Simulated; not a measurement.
# Ge₂Cl (doublet): PBE, r2SCAN, PBE0, B3LYP, wB97M-V, B2PLYP, RPA-PBE over vertical spin and charge gaps, cc-pVTZ, part 2 of 3

Gaussian basis; cc-pVTZ, all electrons in the functionals, frozen cores in the correlation of double hybrids and RPA. Earlier steps stand in the parts before.

### Step 12. PBE0, charge 1, singlet

File in.yaml:

```yaml
crystal:
  periodic: [false, false, false]
  atoms:
    - {symbol: Cl, position_ang: [0.000000, -1.659843, 0.000000]}
    - {symbol: Ge, position_ang: [0.000000, 0.405055, 1.216973]}
    - {symbol: Ge, position_ang: [0.000000, 0.405055, -1.216973]}
basis:
  gaussian: {orbitals: cc-pVTZ}
total_charge: 1
magnetization: {spin_polarized: true, initial_magnetization: 0}
hamiltonian: {xc: {name: PBE0}}
output: {orbitals: {seedname: orbitals}}
```

Launch:

```
dft run in.yaml --threads 1 --pin off --events-out ev --progress --plain --max-ram 4096MiB --backend cpu
```

The program printed (excerpt; [...] marks lines left out):

```text
Functional definition: PBE0
  name "PBE0"
  cite "Adamo & Barone, J. Chem. Phys. 110, 6158 (1999) doi:10.1063/1.478522"
  cite "Perdew, Burke & Ernzerhof, Phys. Rev. Lett. 77, 3865 (1996) doi:10.1103/PhysRevLett.77.3865"
  parent pbe
[...]
783 factors; integrals over basis functions are off by at most 7.7e-4 eV
[...]
mean field -125535.94611274 eV, -4613.3609283228 hartree, gradient 2.1e-5 eV, S^2 0.577548; 6 other end points of the search recorded, 0 dependent functions left out
reference -125535.94613924 eV, -4613.3609292964 hartree; 40, 40 occupied and 80, 80 virtual orbitals, 783 factors
Total energy: -125535.94613924 eV, -4613.3609292964 hartree
```

Wall time 26 s (1 thread of AMD EPYC 7R13, shared host); peak memory 0.45 GiB.

From the report: ⟨S²⟩ of the determinant 0.578 (pure singlet: 0.00). The determinant of PBE0 (⟨S²⟩ 0.58) is far from a pure spin state, so its energy mixes those of several spin states; that is harmless only where they are near-degenerate.

From charge 0, doublet: +735.1 kJ/mol.

### Step 13. PBE0, charge 1, triplet

Changes to in.yaml since step 12:

```diff
@@ -9,3 +9,3 @@
 total_charge: 1
-magnetization: {spin_polarized: true, initial_magnetization: 0}
+magnetization: {spin_polarized: true, initial_magnetization: 2}
 hamiltonian: {xc: {name: PBE0}}
```

Launch:

```
dft run in.yaml --threads 2 --pin off --events-out ev --progress --plain --max-ram 24576MiB --backend cuda --devices 0, --max-vram 18GiB
```

The program printed (excerpt; [...] marks lines left out):

```text
Functional definition: PBE0
  name "PBE0"
  cite "Adamo & Barone, J. Chem. Phys. 110, 6158 (1999) doi:10.1063/1.478522"
  cite "Perdew, Burke & Ernzerhof, Phys. Rev. Lett. 77, 3865 (1996) doi:10.1103/PhysRevLett.77.3865"
  parent pbe
[...]
783 factors; integrals over basis functions are off by at most 7.7e-4 eV
[...]
mean field -125535.81126839 eV, -4613.3559728841 hartree, gradient 1.8e-5 eV, S^2 2.007741; 0 other end points of the search recorded, 0 dependent functions left out
reference -125535.81129721 eV, -4613.3559739432 hartree; 41, 39 occupied and 79, 81 virtual orbitals, 783 factors
Total energy: -125535.81129721 eV, -4613.3559739432 hartree
```

It took 4.2 s on 1 × H100 (card shared with other runs) with 2 threads of AMD EPYC 7R13, shared host; peak host memory 0.78 GiB.

From the report: ⟨S²⟩ of the determinant 2.008 (pure triplet: 2.00).

From charge 0, doublet: +748.1 kJ/mol.

### Step 14. B3LYP, charge 0, doublet

Changes to in.yaml since step 13:

```diff
@@ -8,5 +8,3 @@
   gaussian: {orbitals: cc-pVTZ}
-total_charge: 1
-magnetization: {spin_polarized: true, initial_magnetization: 2}
-hamiltonian: {xc: {name: PBE0}}
-output: {orbitals: {seedname: orbitals}}
+magnetization: {spin_polarized: true, initial_magnetization: 1}
+hamiltonian: {xc: {name: B3LYP}}
```

Launched as before.

The program printed (excerpt; [...] marks lines left out):

```text
Functional definition: B3LYP
  name "B3LYP"
  cite "Stephens, Devlin, Chabalowski & Frisch, J. Phys. Chem. 98, 11623 (1994) doi:10.1021/j100096a001"
  cite "Becke, Phys. Rev. A 38, 3098 (1988) doi:10.1103/PhysRevA.38.3098"
  cite "Lee, Yang & Parr, Phys. Rev. B 37, 785 (1988) doi:10.1103/PhysRevB.37.785"
  cite "Vosko, Wilk & Nusair, Can. J. Phys. 58, 1200 (1980) doi:10.1139/p80-159"
[...]
783 factors; integrals over basis functions are off by at most 7.7e-4 eV
[...]
mean field -125564.84338771 eV, -4614.4228835906 hartree, gradient 3.5e-5 eV, S^2 0.751936; 2 other end points of the search recorded, 0 dependent functions left out
reference -125564.84359396 eV, -4614.4228911701 hartree; 41, 40 occupied and 79, 80 virtual orbitals, 783 factors
Total energy: -125564.84359396 eV, -4614.4228911701 hartree
```

Wall time 3.2 s (1 × H100 (card shared with other runs) with 2 threads of AMD EPYC 7R13, shared host); peak host memory 0.78 GiB.

From the report: ⟨S²⟩ of the determinant 0.752 (pure doublet: 0.75).

### Step 15. B3LYP, charge 0, quartet

Changes to in.yaml since step 14:

```diff
@@ -8,3 +8,3 @@
   gaussian: {orbitals: cc-pVTZ}
-magnetization: {spin_polarized: true, initial_magnetization: 1}
+magnetization: {spin_polarized: true, initial_magnetization: 3}
 hamiltonian: {xc: {name: B3LYP}}
```

The command is unchanged.

The program printed (excerpt; [...] marks lines left out):

```text
Functional definition: B3LYP
  name "B3LYP"
  cite "Stephens, Devlin, Chabalowski & Frisch, J. Phys. Chem. 98, 11623 (1994) doi:10.1021/j100096a001"
  cite "Becke, Phys. Rev. A 38, 3098 (1988) doi:10.1103/PhysRevA.38.3098"
  cite "Lee, Yang & Parr, Phys. Rev. B 37, 785 (1988) doi:10.1103/PhysRevB.37.785"
  cite "Vosko, Wilk & Nusair, Can. J. Phys. 58, 1200 (1980) doi:10.1139/p80-159"
[...]
783 factors; integrals over basis functions are off by at most 7.7e-4 eV
[...]
mean field -125563.26589963 eV, -4614.3649119731 hartree, gradient 1.9e-5 eV, S^2 3.756500; 5 other end points of the search recorded, 0 dependent functions left out
reference -125563.26610232 eV, -4614.3649194216 hartree; 42, 39 occupied and 78, 81 virtual orbitals, 783 factors
Total energy: -125563.26610232 eV, -4614.3649194216 hartree
```

Run time: 13 s. Hardware: 1 × H100 (card shared with other runs) with 2 threads of AMD EPYC 7R13, shared host; peak host memory 0.79 GiB.

From the report: ⟨S²⟩ of the determinant 3.756 (pure quartet: 3.75).

From charge 0, doublet: +152.2 kJ/mol.

### Step 16. B3LYP, charge 1, singlet

Changes to in.yaml since step 15:

```diff
@@ -8,3 +8,4 @@
   gaussian: {orbitals: cc-pVTZ}
-magnetization: {spin_polarized: true, initial_magnetization: 3}
+total_charge: 1
+magnetization: {spin_polarized: true, initial_magnetization: 0}
 hamiltonian: {xc: {name: B3LYP}}
```

Launch:

```
dft run in.yaml --threads 1 --pin off --events-out ev --progress --plain --max-ram 4096MiB --backend cpu
```

The program printed (excerpt; [...] marks lines left out):

```text
Functional definition: B3LYP
  name "B3LYP"
  cite "Stephens, Devlin, Chabalowski & Frisch, J. Phys. Chem. 98, 11623 (1994) doi:10.1021/j100096a001"
  cite "Becke, Phys. Rev. A 38, 3098 (1988) doi:10.1103/PhysRevA.38.3098"
  cite "Lee, Yang & Parr, Phys. Rev. B 37, 785 (1988) doi:10.1103/PhysRevB.37.785"
  cite "Vosko, Wilk & Nusair, Can. J. Phys. 58, 1200 (1980) doi:10.1139/p80-159"
[...]
783 factors; integrals over basis functions are off by at most 7.7e-4 eV
[...]
mean field -125557.24333188 eV, -4614.1435866904 hartree, gradient 2.1e-5 eV, S^2 0.472255; 7 other end points of the search recorded, 0 dependent functions left out
reference -125557.24354690 eV, -4614.1435945922 hartree; 40, 40 occupied and 80, 80 virtual orbitals, 783 factors
Total energy: -125557.24354690 eV, -4614.1435945922 hartree
```

Wall time 26 s (1 thread of AMD EPYC 7R13, shared host); peak memory 0.44 GiB.

From the report: ⟨S²⟩ of the determinant 0.472 (pure singlet: 0.00).

From charge 0, doublet: +733.3 kJ/mol.

### Step 17. B3LYP, charge 1, triplet

Changes to in.yaml since step 16:

```diff
@@ -9,3 +9,3 @@
 total_charge: 1
-magnetization: {spin_polarized: true, initial_magnetization: 0}
+magnetization: {spin_polarized: true, initial_magnetization: 2}
 hamiltonian: {xc: {name: B3LYP}}
```

Launch:

```
dft run in.yaml --threads 2 --pin off --events-out ev --progress --plain --max-ram 24576MiB --backend cuda --devices 0, --max-vram 18GiB
```

The program printed (excerpt; [...] marks lines left out):

```text
Functional definition: B3LYP
  name "B3LYP"
  cite "Stephens, Devlin, Chabalowski & Frisch, J. Phys. Chem. 98, 11623 (1994) doi:10.1021/j100096a001"
  cite "Becke, Phys. Rev. A 38, 3098 (1988) doi:10.1103/PhysRevA.38.3098"
  cite "Lee, Yang & Parr, Phys. Rev. B 37, 785 (1988) doi:10.1103/PhysRevB.37.785"
  cite "Vosko, Wilk & Nusair, Can. J. Phys. 58, 1200 (1980) doi:10.1139/p80-159"
[...]
783 factors; integrals over basis functions are off by at most 7.7e-4 eV
[...]
mean field -125557.04470155 eV, -4614.1362871605 hartree, gradient 5.7e-5 eV, S^2 2.004785; 0 other end points of the search recorded, 0 dependent functions left out
reference -125557.04492154 eV, -4614.1362952449 hartree; 41, 39 occupied and 79, 81 virtual orbitals, 783 factors
Total energy: -125557.04492154 eV, -4614.1362952449 hartree
```

Wall time 3.7 s (1 × H100 (card shared with other runs) with 2 threads of AMD EPYC 7R13, shared host); peak host memory 0.78 GiB.

From the report: ⟨S²⟩ of the determinant 2.005 (pure triplet: 2.00).

From charge 0, doublet: +752.5 kJ/mol.

### Step 18. wB97M-V, charge 0, doublet

Changes to in.yaml since step 17:

```diff
@@ -8,4 +8,4 @@
   gaussian: {orbitals: cc-pVTZ}
-total_charge: 1
-magnetization: {spin_polarized: true, initial_magnetization: 2}
-hamiltonian: {xc: {name: B3LYP}}
+magnetization: {spin_polarized: true, initial_magnetization: 1}
+hamiltonian: {xc: {name: wB97M-V}}
+output: {orbitals: {seedname: orbitals}}
```

Launched as before.

The program printed (excerpt; [...] marks lines left out):

```text
Functional definition: wB97M-V
  name "wB97M-V"
  cite "Mardirossian & Head-Gordon, J. Chem. Phys. 144, 214110 (2016) doi:10.1063/1.4952647"
  cite "Becke, J. Chem. Phys. 107, 8554 (1997) doi:10.1063/1.475007"
  cite "Vydrov & Van Voorhis, J. Chem. Phys. 133, 244103 (2010) doi:10.1063/1.3521275"
  # Of w^i u^j: cxij and so on, Table III.
[...]
  gx(w, u) = 1 - cx + cx01*u + cx10*w
[...]
783 factors; integrals over basis functions are off by at most 7.7e-4 eV
181 factors; integrals over basis functions are off by at most 4.1e-5 eV
[...]
mean field -125555.17492343 eV, -4614.0675740819 hartree, gradient 8.3e-6 eV, S^2 0.751944; 3 other end points of the search recorded, 0 dependent functions left out
reference -125555.17495854 eV, -4614.0675753720 hartree; 41, 40 occupied and 79, 80 virtual orbitals, 783 factors
Total energy: -125555.17495854 eV, -4614.0675753720 hartree
```

Wall time 9 s (1 × H100 (card shared with other runs) with 2 threads of AMD EPYC 7R13, shared host); peak host memory 0.87 GiB.

From the report: ⟨S²⟩ of the determinant 0.752 (pure doublet: 0.75).

### Step 19. wB97M-V, charge 0, quartet

Changes to in.yaml since step 18:

```diff
@@ -8,4 +8,4 @@
   gaussian: {orbitals: cc-pVTZ}
-magnetization: {spin_polarized: true, initial_magnetization: 1}
+magnetization: {spin_polarized: true, initial_magnetization: 3}
 hamiltonian: {xc: {name: wB97M-V}}
-output: {orbitals: {seedname: orbitals}}
+output: {forces: true, orbitals: {seedname: orbitals}}
```

Same command.

The program printed:

```text
Functional definition: wB97M-V
  name "wB97M-V"
  cite "Mardirossian & Head-Gordon, J. Chem. Phys. 144, 214110 (2016) doi:10.1063/1.4952647"
  cite "Becke, J. Chem. Phys. 107, 8554 (1997) doi:10.1063/1.475007"
  cite "Vydrov & Van Voorhis, J. Chem. Phys. 133, 244103 (2010) doi:10.1063/1.3521275"
  # Of w^i u^j: cxij and so on, Table III.
  parameter omega = 0.3/bohr
  parameter cx = 0.15
  parameter cx01 = 1.007
  parameter cx10 = 0.259
  parameter css00 = 0.443
  parameter css04 = -1.437
  parameter css10 = -4.535
  parameter css20 = -3.390
  parameter css43 = 4.278
  parameter cos00 = 1.000
  parameter cos10 = 1.358
  parameter cos20 = 2.924
  parameter cos21 = -8.812
  parameter cos60 = -1.390
  parameter cos61 = 9.142
  parameter b = 6.0
  parameter c = 0.01
  gx(w, u) = 1 - cx + cx01*u + cx10*w
  gss(w, u) = css00 + css04*u^4 + css10*w + css20*w^2 + css43*w^4*u^3
  gos(w, u) = cos00 + cos10*w + (cos20 + cos21*u)*w^2 + (cos60 + cos61*u)*w^6
  exchange = spin_sum(e_x_unif_sr(omega)*gx(b97_w, b97_u_x)) + cx*exact_x_sr(omega) + exact_x_lr(omega)
  correlation = spin_sum(e_c_pw_mod_same_spin*gss(b97_w, b97_u_same))
      + integral(e_c_pw_mod_opposite_spin*gos(b97_w_opposite, b97_u_opposite)) + vv10(b, c)
783 factors; integrals over basis functions are off by at most 7.7e-4 eV
181 factors; integrals over basis functions are off by at most 4.1e-5 eV
mean field evaluation 1: about -125551.8692 eV, gradient 1.2e1 eV
mean field evaluation 2: about -125552.1739 eV, gradient 1.0e1 eV
mean field evaluation 4: about -125552.5782 eV, gradient 3.7e-1 eV
mean field evaluation 8: about -125552.6089 eV, gradient 2.6e-2 eV
mean field evaluation 16: about -125552.6089 eV, gradient 2.6e-4 eV
mean field evaluation 32: about -125552.5765 eV, gradient 5.4e-1 eV
mean field -125553.71176481 eV, -4614.0138039944 hartree, gradient 1.9e-5 eV, S^2 3.760785; 4 other end points of the search recorded, 0 dependent functions left out
the calculation of the forces begins
reference -125553.71179873 eV, -4614.0138052410 hartree; 42, 39 occupied and 78, 81 virtual orbitals, 783 factors
Total energy: -125553.71179873 eV, -4614.0138052410 hartree
Atom 0 at     0.000000    -1.659843     0.000000 Å, force     0.000000    -0.048778     0.000000 eV/Å
Atom 1 at     0.000000     0.405055     1.216973 Å, force    -0.000000     0.024389     1.915991 eV/Å
Atom 2 at     0.000000     0.405055    -1.216973 Å, force     0.000000     0.024389    -1.915991 eV/Å
Dipole moment:    -0.000000     0.251419    -0.000000 e Å
```

Run time: 10 s. Hardware: 1 × H100 (card shared with other runs) with 2 threads of AMD EPYC 7R13, shared host; peak host memory 0.89 GiB.

From the report: ⟨S²⟩ of the determinant 3.761 (pure quartet: 3.75).

From charge 0, doublet: +141.2 kJ/mol.

### Step 20. wB97M-V, charge 1, singlet

Changes to in.yaml since step 19:

```diff
@@ -8,4 +8,5 @@
   gaussian: {orbitals: cc-pVTZ}
-magnetization: {spin_polarized: true, initial_magnetization: 3}
+total_charge: 1
+magnetization: {spin_polarized: true, initial_magnetization: 0}
 hamiltonian: {xc: {name: wB97M-V}}
-output: {forces: true, orbitals: {seedname: orbitals}}
+output: {orbitals: {seedname: orbitals}}
```

Launch:

```
dft run in.yaml --threads 1 --pin off --events-out ev --progress --plain --max-ram 4096MiB --backend cpu
```

The program printed (excerpt; [...] marks lines left out):

```text
Functional definition: wB97M-V
  name "wB97M-V"
  cite "Mardirossian & Head-Gordon, J. Chem. Phys. 144, 214110 (2016) doi:10.1063/1.4952647"
  cite "Becke, J. Chem. Phys. 107, 8554 (1997) doi:10.1063/1.475007"
  cite "Vydrov & Van Voorhis, J. Chem. Phys. 133, 244103 (2010) doi:10.1063/1.3521275"
  # Of w^i u^j: cxij and so on, Table III.
[...]
  gx(w, u) = 1 - cx + cx01*u + cx10*w
[...]
783 factors; integrals over basis functions are off by at most 7.7e-4 eV
181 factors; integrals over basis functions are off by at most 4.1e-5 eV
[...]
mean field -125547.68617807 eV, -4613.7923677660 hartree, gradient 3.4e-6 eV, S^2 0.161923; 5 other end points of the search recorded, 0 dependent functions left out
reference -125547.68621676 eV, -4613.7923691879 hartree; 40, 40 occupied and 80, 80 virtual orbitals, 783 factors
Total energy: -125547.68621676 eV, -4613.7923691879 hartree
```

Run time: 75 s. Hardware: 1 thread of AMD EPYC 7R13, shared host; peak memory 0.65 GiB.

From the report: ⟨S²⟩ of the determinant 0.162 (pure singlet: 0.00).

From charge 0, doublet: +722.6 kJ/mol.

### Step 21. wB97M-V, charge 1, triplet

Changes to in.yaml since step 20:

```diff
@@ -9,3 +9,3 @@
 total_charge: 1
-magnetization: {spin_polarized: true, initial_magnetization: 0}
+magnetization: {spin_polarized: true, initial_magnetization: 2}
 hamiltonian: {xc: {name: wB97M-V}}
```

Launch:

```
dft run in.yaml --threads 2 --pin off --events-out ev --progress --plain --max-ram 24576MiB --backend cuda --devices 0, --max-vram 18GiB
```

The program printed (excerpt; [...] marks lines left out):

```text
Functional definition: wB97M-V
  name "wB97M-V"
  cite "Mardirossian & Head-Gordon, J. Chem. Phys. 144, 214110 (2016) doi:10.1063/1.4952647"
  cite "Becke, J. Chem. Phys. 107, 8554 (1997) doi:10.1063/1.475007"
  cite "Vydrov & Van Voorhis, J. Chem. Phys. 133, 244103 (2010) doi:10.1063/1.3521275"
  # Of w^i u^j: cxij and so on, Table III.
[...]
  gx(w, u) = 1 - cx + cx01*u + cx10*w
[...]
783 factors; integrals over basis functions are off by at most 7.7e-4 eV
181 factors; integrals over basis functions are off by at most 4.1e-5 eV
[...]
mean field -125547.40282848 eV, -4613.7819548604 hartree, gradient 2.7e-5 eV, S^2 2.008546; 1 other end points of the search recorded, 0 dependent functions left out
reference -125547.40286550 eV, -4613.7819562210 hartree; 41, 39 occupied and 79, 81 virtual orbitals, 783 factors
Total energy: -125547.40286550 eV, -4613.7819562210 hartree
```

Wall time 8.5 s (1 × H100 (card shared with other runs) with 2 threads of AMD EPYC 7R13, shared host); peak host memory 0.87 GiB.

From the report: ⟨S²⟩ of the determinant 2.009 (pure triplet: 2.00).

From charge 0, doublet: +749.9 kJ/mol.

[end of part 2 of 3]
